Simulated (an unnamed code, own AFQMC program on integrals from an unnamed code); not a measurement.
# Ge₂H₄+ (doublet): quantum Monte Carlo beside coupled cluster, cc-pVTZ, part 2 of 2

unnamed code, Gaussian basis, and an in-house AFQMC program on its integrals; all values are calculated; cc-pVTZ, frozen cores.

### 8 B3LYP (unrestricted)

The input, in.yaml:

```yaml
crystal:
  periodic: [false, false, false]
  atoms:
    - {symbol: Ge, position_ang: [-0.048538, 0.000000, 1.132423]}
    - {symbol: Ge, position_ang: [0.048538, 0.000000, -1.132423]}
    - {symbol: H, position_ang: [0.475581, -1.257455, 1.849196]}
    - {symbol: H, position_ang: [0.475581, 1.257455, 1.849196]}
    - {symbol: H, position_ang: [-0.475581, -1.257455, -1.849196]}
    - {symbol: H, position_ang: [-0.475581, 1.257455, -1.849196]}
basis:
  gaussian: {orbitals: cc-pVTZ}
total_charge: 1
magnetization: {spin_polarized: true, initial_magnetization: 1}
hamiltonian: {xc: {name: B3LYP}}
```

The run is started by

```bash
dft run in.yaml --threads 1 --pin off --events-out ev --progress --plain --max-ram 5632MiB --backend cpu
```

The program printed, cut to the lines that bear on the results:

```text
Functional definition: B3LYP
  name "B3LYP"
  cite "Stephens, Devlin, Chabalowski & Frisch, J. Phys. Chem. 98, 11623 (1994) doi:10.1021/j100096a001"
  cite "Becke, Phys. Rev. A 38, 3098 (1988) doi:10.1103/PhysRevA.38.3098"
  cite "Lee, Yang & Parr, Phys. Rev. B 37, 785 (1988) doi:10.1103/PhysRevB.37.785"
  cite "Vosko, Wilk & Nusair, Can. J. Phys. 58, 1200 (1980) doi:10.1139/p80-159"
[...]
1068 factors; their error is unknown
[...]
mean field -113097.02678902 eV, -4156.2390745783 hartree, gradient 8.1e-5 eV, S^2 0.753595; 0 other end points of the search recorded, 0 dependent functions left out
reference -113097.02704440 eV, -4156.2390839635 hartree; 34, 33 occupied and 108, 109 virtual orbitals, 1068 factors
Total energy: -113097.02704440 eV, -4156.2390839635 hartree
```

Run time: 6 s. Hardware: 1 thread of AMD EPYC 7R13 (Zen 3), shared host; peak memory 2.1 GiB.

From the report: ⟨S²⟩ of the determinant 0.754 (pure doublet: 0.75).

### 9 wB97M-V (unrestricted)

in.yaml: that of step 8 with these lines changed.

```diff
@@ -13,2 +13,3 @@
 magnetization: {spin_polarized: true, initial_magnetization: 1}
-hamiltonian: {xc: {name: B3LYP}}
+hamiltonian: {xc: {name: wB97M-V}}
+output: {orbitals: {seedname: orbitals}}
```

The command is unchanged.

The program printed, cut to the lines that bear on the results:

```text
Functional definition: wB97M-V
  name "wB97M-V"
  cite "Mardirossian & Head-Gordon, J. Chem. Phys. 144, 214110 (2016) doi:10.1063/1.4952647"
  cite "Becke, J. Chem. Phys. 107, 8554 (1997) doi:10.1063/1.475007"
  cite "Vydrov & Van Voorhis, J. Chem. Phys. 133, 244103 (2010) doi:10.1063/1.3521275"
  # Of w^i u^j: cxij and so on, Table III.
[...]
  gx(w, u) = 1 - cx + cx01*u + cx10*w
  gss(w, u) = css00 + css04*u^4 + css10*w + css20*w^2 + css43*w^4*u^3
  gos(w, u) = cos00 + cos10*w + (cos20 + cos21*u)*w^2 + (cos60 + cos61*u)*w^6
[...]
      + integral(e_c_pw_mod_opposite_spin*gos(b97_w_opposite, b97_u_opposite)) + vv10(b, c)
1054 factors; their error is unknown
224 factors; integrals over basis functions are off by at most 6.0e-6 eV
[...]
mean field -113087.59074683 eV, -4155.8923064238 hartree, gradient 6.4e-5 eV, S^2 0.756350; 0 other end points of the search recorded, 0 dependent functions left out
reference -113087.59079576 eV, -4155.8923082220 hartree; 34, 33 occupied and 108, 109 virtual orbitals, 1054 factors
Total energy: -113087.59079576 eV, -4155.8923082220 hartree
```

It took 20 s on 1 thread of AMD EPYC 7R13 (Zen 3), shared host; peak memory 2.1 GiB.

From the report: ⟨S²⟩ of the determinant 0.756 (pure doublet: 0.75).

### 10 B2PLYP (unrestricted)

in.yaml: that of step 9 with these lines changed.

```diff
@@ -13,3 +13,3 @@
 magnetization: {spin_polarized: true, initial_magnetization: 1}
-hamiltonian: {xc: {name: wB97M-V}}
-output: {orbitals: {seedname: orbitals}}
+hamiltonian: {xc: {name: B2PLYP}}
+correlation: {electrons: outside_noble_gas}
```

Launched as before.

The program printed, cut to the lines that bear on the results:

```text
Functional definition: B2PLYP
  name "B2PLYP"
  cite "Grimme, J. Chem. Phys. 124, 034108 (2006) doi:10.1063/1.2148954"
  cite "Becke, Phys. Rev. A 38, 3098 (1988) doi:10.1103/PhysRevA.38.3098"
  cite "Lee, Yang & Parr, Phys. Rev. B 37, 785 (1988) doi:10.1103/PhysRevB.37.785"
[...]
865 factors; integrals over basis functions are off by at most 6.8e-4 eV
[...]
mean field -113069.91819162 eV, -4155.2428519989 hartree, gradient 2.8e-6 eV, S^2 0.760009; 0 other end points of the search recorded, 0 dependent functions left out
28 core orbitals not correlated: weight in the atoms' cores, before any rotation towards them, 0.999 or more for the frozen orbitals, at most 0.001 for the correlated occupied ones
reference -113069.91835309 eV, -4155.2428579327 hartree; 6, 5 occupied and 108, 109 virtual orbitals, 865 factors
second order -6.55899760 eV of doubles, -0.00000000 eV of singles
Total energy: -113071.68928244 eV, -4155.3079383860 hartree
```

Run time: 8 s. Hardware: 1 thread of AMD EPYC 7R13 (Zen 3), shared host; peak memory 2.1 GiB.

From the report: ⟨S²⟩ of the determinant 0.760 (pure doublet: 0.75).

### 11 Phaseless AFQMC, CISD trial on UHF

It reads the integrals that the CCSD(T) run on this determinant wrote.

The run is started by

```bash
afqmc ham --method phaseless --trial cisd --walkers 200 --populations 10 --least-time 60 --time-step 0.005 --steps-per-block 50 --equilibration-blocks 28 --max-blocks 4000 --target-error 0.0002 --factor-cut 1e-05 --start spin_pure --seed 9234 --release-times 0.24,0.51,0.99,1.62,2.4 --release-step 0.03 --release-every 3 --taylor-order 6
```

The program printed:

```text
orbitals 114  electrons 6 5  factors 777 of 865
reference energy -4152.82915113 Eh
CCSD correlation -0.23108032 Eh in 12 cycles, weight of the determinant in the CISD state 0.8698
energy of the start -4153.059072 Eh
 block  time / (1/Eh)  mean weight  energy / Eh
     1     0.250  0.9995  -4153.056266
     2     0.500  0.9992  -4153.057519
     3     0.750  1.0002  -4153.059209
     4     1.000  0.9986  -4153.060694
     5     1.250  0.9988  -4153.062609
     6     1.500  0.9993  -4153.064304
     7     1.750  0.9989  -4153.063768
     8     2.000  1.0002  -4153.065464
     9     2.250  1.0004  -4153.067100
    10     2.500  1.0013  -4153.067219
    11     2.750  0.9998  -4153.067605
    21     5.250  0.9998  -4153.065682
    31     7.750  1.0000  -4153.067519
    41    10.250  1.0020  -4153.069838
    51    12.750  1.0005  -4153.069176
    61    15.250  0.9998  -4153.067598
    71    17.750  1.0009  -4153.069841
    81    20.250  1.0016  -4153.067547
    91    22.750  0.9991  -4153.069380
   101    25.250  0.9984  -4153.070552
   111    27.750  0.9999  -4153.068133
   121    30.250  0.9996  -4153.069437
   131    32.750  0.9992  -4153.068758
   141    35.250  1.0006  -4153.070356
   151    37.750  0.9998  -4153.068697
   161    40.250  1.0001  -4153.065386
   171    42.750  1.0011  -4153.067013
   181    45.250  1.0008  -4153.067438
   191    47.750  1.0008  -4153.068420
   201    50.250  1.0001  -4153.071045
   211    52.750  0.9993  -4153.069047
   221    55.250  0.9991  -4153.070342
   231    57.750  0.9986  -4153.066699
   241    60.250  1.0002  -4153.068691
   251    62.750  1.0006  -4153.068425
   261    65.250  0.9988  -4153.068200
   271    67.750  0.9999  -4153.067694
   281    70.250  1.0001  -4153.069477
   291    72.750  1.0003  -4153.068953
   301    75.250  1.0006  -4153.069984
   311    77.750  0.9980  -4153.068525
   321    80.250  1.0007  -4153.067756
   331    82.750  0.9993  -4153.065906
   341    85.250  0.9999  -4153.067525
   351    87.750  0.9988  -4153.067270
   361    90.250  1.0017  -4153.068512
   371    92.750  1.0004  -4153.072148
   381    95.250  1.0002  -4153.069164
   391    97.750  0.9995  -4153.069198
   401   100.250  0.9979  -4153.062018
   411   102.750  0.9993  -4153.068288
error from the spread of 10 populations
released: time / (1/Eh)  energy / Eh  error  mean overlap
  0.24  -4153.068736  0.000158  1.0035
  0.51  -4153.068935  0.000149  0.9973
  0.99  -4153.069028  0.000082  0.9932
  1.62  -4153.069124  0.000159  0.9844
  2.40  -4153.069228  0.000188  0.9801
energy -4153.068644 +/- 0.000198 Eh
```

Hardware: 1 × NVIDIA H100 80GB HBM3 with 2 threads of AMD EPYC 7R13 (Zen 3), shared host.

Energy -113010.7550 ± 0.0054 eV. Caveats: constraint bias not in the error.

### 12 Phaseless AFQMC, single-determinant trial on UHF

It reads the integrals that the CCSD(T) run on this determinant wrote.

The run is started by

```bash
afqmc ham --method phaseless --trial hf --walkers 200 --populations 10 --least-time 40 --time-step 0.005 --steps-per-block 20 --equilibration-blocks 112 --max-blocks 4000 --target-error 0.001 --factor-cut 1e-05 --start spin_pure --seed 6293 --taylor-order 6
```

The program printed:

```text
orbitals 114  electrons 6 5  factors 777 of 865
reference energy -4152.82915113 Eh
CCSD correlation -0.23108032 Eh in 12 cycles, weight of the determinant in the CISD state 0.8698
energy of the start -4152.829394 Eh
 block  time / (1/Eh)  mean weight  energy / Eh
     1     0.100  1.0025  -4152.875959
     2     0.200  1.0008  -4152.911118
     3     0.300  1.0013  -4152.936639
     4     0.400  1.0010  -4152.959114
     5     0.500  1.0010  -4152.975913
     6     0.600  1.0010  -4152.988877
     7     0.700  1.0007  -4152.997139
     8     0.800  1.0000  -4153.004940
     9     0.900  1.0002  -4153.012068
    10     1.000  1.0002  -4153.018729
    21     2.100  1.0009  -4153.051363
    41     4.100  0.9995  -4153.066857
    61     6.100  1.0009  -4153.067501
    81     8.100  0.9985  -4153.076901
   101    10.100  0.9994  -4153.073575
   121    12.100  1.0003  -4153.072474
   141    14.100  0.9992  -4153.061557
   161    16.100  1.0010  -4153.082556
   181    18.100  1.0009  -4153.070429
   201    20.100  0.9979  -4153.072863
   221    22.100  1.0001  -4153.072629
   241    24.100  1.0000  -4153.081188
   261    26.100  0.9999  -4153.081254
   281    28.100  0.9993  -4153.071518
   301    30.100  0.9993  -4153.057134
   321    32.100  1.0023  -4153.062953
   341    34.100  1.0004  -4153.073259
   361    36.100  0.9996  -4153.066610
   381    38.100  0.9998  -4153.072172
   401    40.100  1.0006  -4153.072143
   421    42.100  1.0007  -4153.070094
   441    44.100  0.9986  -4153.067158
   461    46.100  1.0005  -4153.076576
   481    48.100  0.9981  -4153.084076
   501    50.100  0.9972  -4153.080372
   521    52.100  1.0024  -4153.064114
   541    54.100  0.9984  -4153.057520
   561    56.100  1.0010  -4153.082122
   581    58.100  0.9993  -4153.061585
   601    60.100  0.9998  -4153.058387
   621    62.100  0.9992  -4153.070843
   641    64.100  0.9995  -4153.063990
   661    66.100  1.0010  -4153.060547
   681    68.100  0.9992  -4153.062749
   701    70.100  0.9985  -4153.070885
   721    72.100  1.0021  -4153.098436
   741    74.100  1.0008  -4153.068583
   761    76.100  1.0006  -4153.063683
   781    78.100  0.9987  -4153.061535
   801    80.100  0.9991  -4153.062099
   821    82.100  1.0009  -4153.059143
error from the spread of 10 populations
energy -4153.068873 +/- 0.000984 Eh
```

Hardware: 1 × NVIDIA H100 80GB HBM3 with 2 threads of AMD EPYC 7R13 (Zen 3), shared host.

Energy -113010.7612 ± 0.0268 eV. Caveats: constraint bias not in the error.

### 13 Free-projection AFQMC, CISD trial on UHF

It reads the integrals that the CCSD(T) run on this determinant wrote.

The run is started by

```bash
afqmc ham --method free --trial cisd --walkers 200 --time-step 0.03 --max-blocks 4000 --target-error 0.0004 --factor-cut 1e-05 --seed 2644 --times 0,0.21,0.42,0.81,1.2,1.8,2.4,3 --taylor-order 8
```

The program printed:

```text
orbitals 114  electrons 6 5  factors 777 of 865
reference energy -4152.82915113 Eh
CCSD correlation -0.23108032 Eh in 12 cycles, weight of the determinant in the CISD state 0.8698
repeat  energy at the last time / Eh  error
    10  -4153.068789  0.000463
    20  -4153.068834  0.000490
    30  -4153.069115  0.000388
time / (1/Eh)  energy / Eh  error  mean overlap
  0.00  -4153.060299  0.000105  1.1507
  0.21  -4153.063668  0.000118  1.1546
  0.42  -4153.065353  0.000123  1.1577
  0.81  -4153.067187  0.000158  1.1562
  1.20  -4153.067965  0.000192  1.1599
  1.80  -4153.068833  0.000183  1.1595
  2.40  -4153.069080  0.000306  1.1552
  3.00  -4153.069056  0.000379  1.1486
energy -4153.069056 +/- 0.000379 Eh
```

Energy -113010.7662 ± 0.0103 eV. Caveats: remainder of the start not in the error.

### 14 AFQMC on the ladder

On the UHF determinant, counted from CCSD(T) (a yardstick, not exact):

```tsv
level	energy (eV)	from CCSD(T) (kJ/mol)	statistical error (kJ/mol)
HF	-113004.2380	+625.8	
MP2	-113009.4441	+123.5	
CCSD	-113010.5261	+19.1	
CCSD(T)	-113010.7243	0.0	
Phaseless AFQMC, CISD trial, step 0.005, 200 walkers	-113010.7550	-3.0	0.5
Phaseless AFQMC, single-determinant trial, step 0.005, 200 walkers	-113010.7612	-3.6	2.6
Free-projection AFQMC, CISD trial, step 0.03, 200 walkers	-113010.7662	-4.0	1.0
```

The functionals' totals stand on their own zeros and serve differences with other points: PBE -113076.966 eV; r2SCAN -113093.763 eV; PBE0 -113080.005 eV; B3LYP -113097.027 eV; wB97M-V -113087.591 eV; B2PLYP -113071.689 eV.

### 15 Summary of results

The summary covers parts 1 to 2.

| quantity | value |
| --- | --- |
| Phaseless AFQMC, CISD trial on UHF from CCSD(T) | -3.0 ± 0.5 kJ/mol |
| Phaseless AFQMC, single-determinant trial on UHF from CCSD(T) | -3.6 ± 2.6 kJ/mol |
| Free-projection AFQMC, CISD trial on UHF from CCSD(T) | -4.0 ± 1.0 kJ/mol |

What this shows: On UHF the phaseless walk with the CISD trial lies -3.0 kJ/mol from CCSD(T), 6 times its error bar. Free projection has no constraint; at the last time it gives -4.0 ± 1.0 kJ/mol, and from a start that isn't spin pure other spins can mix in. Error bars are statistical and leave out the constraint, the time step and what remains of the start.
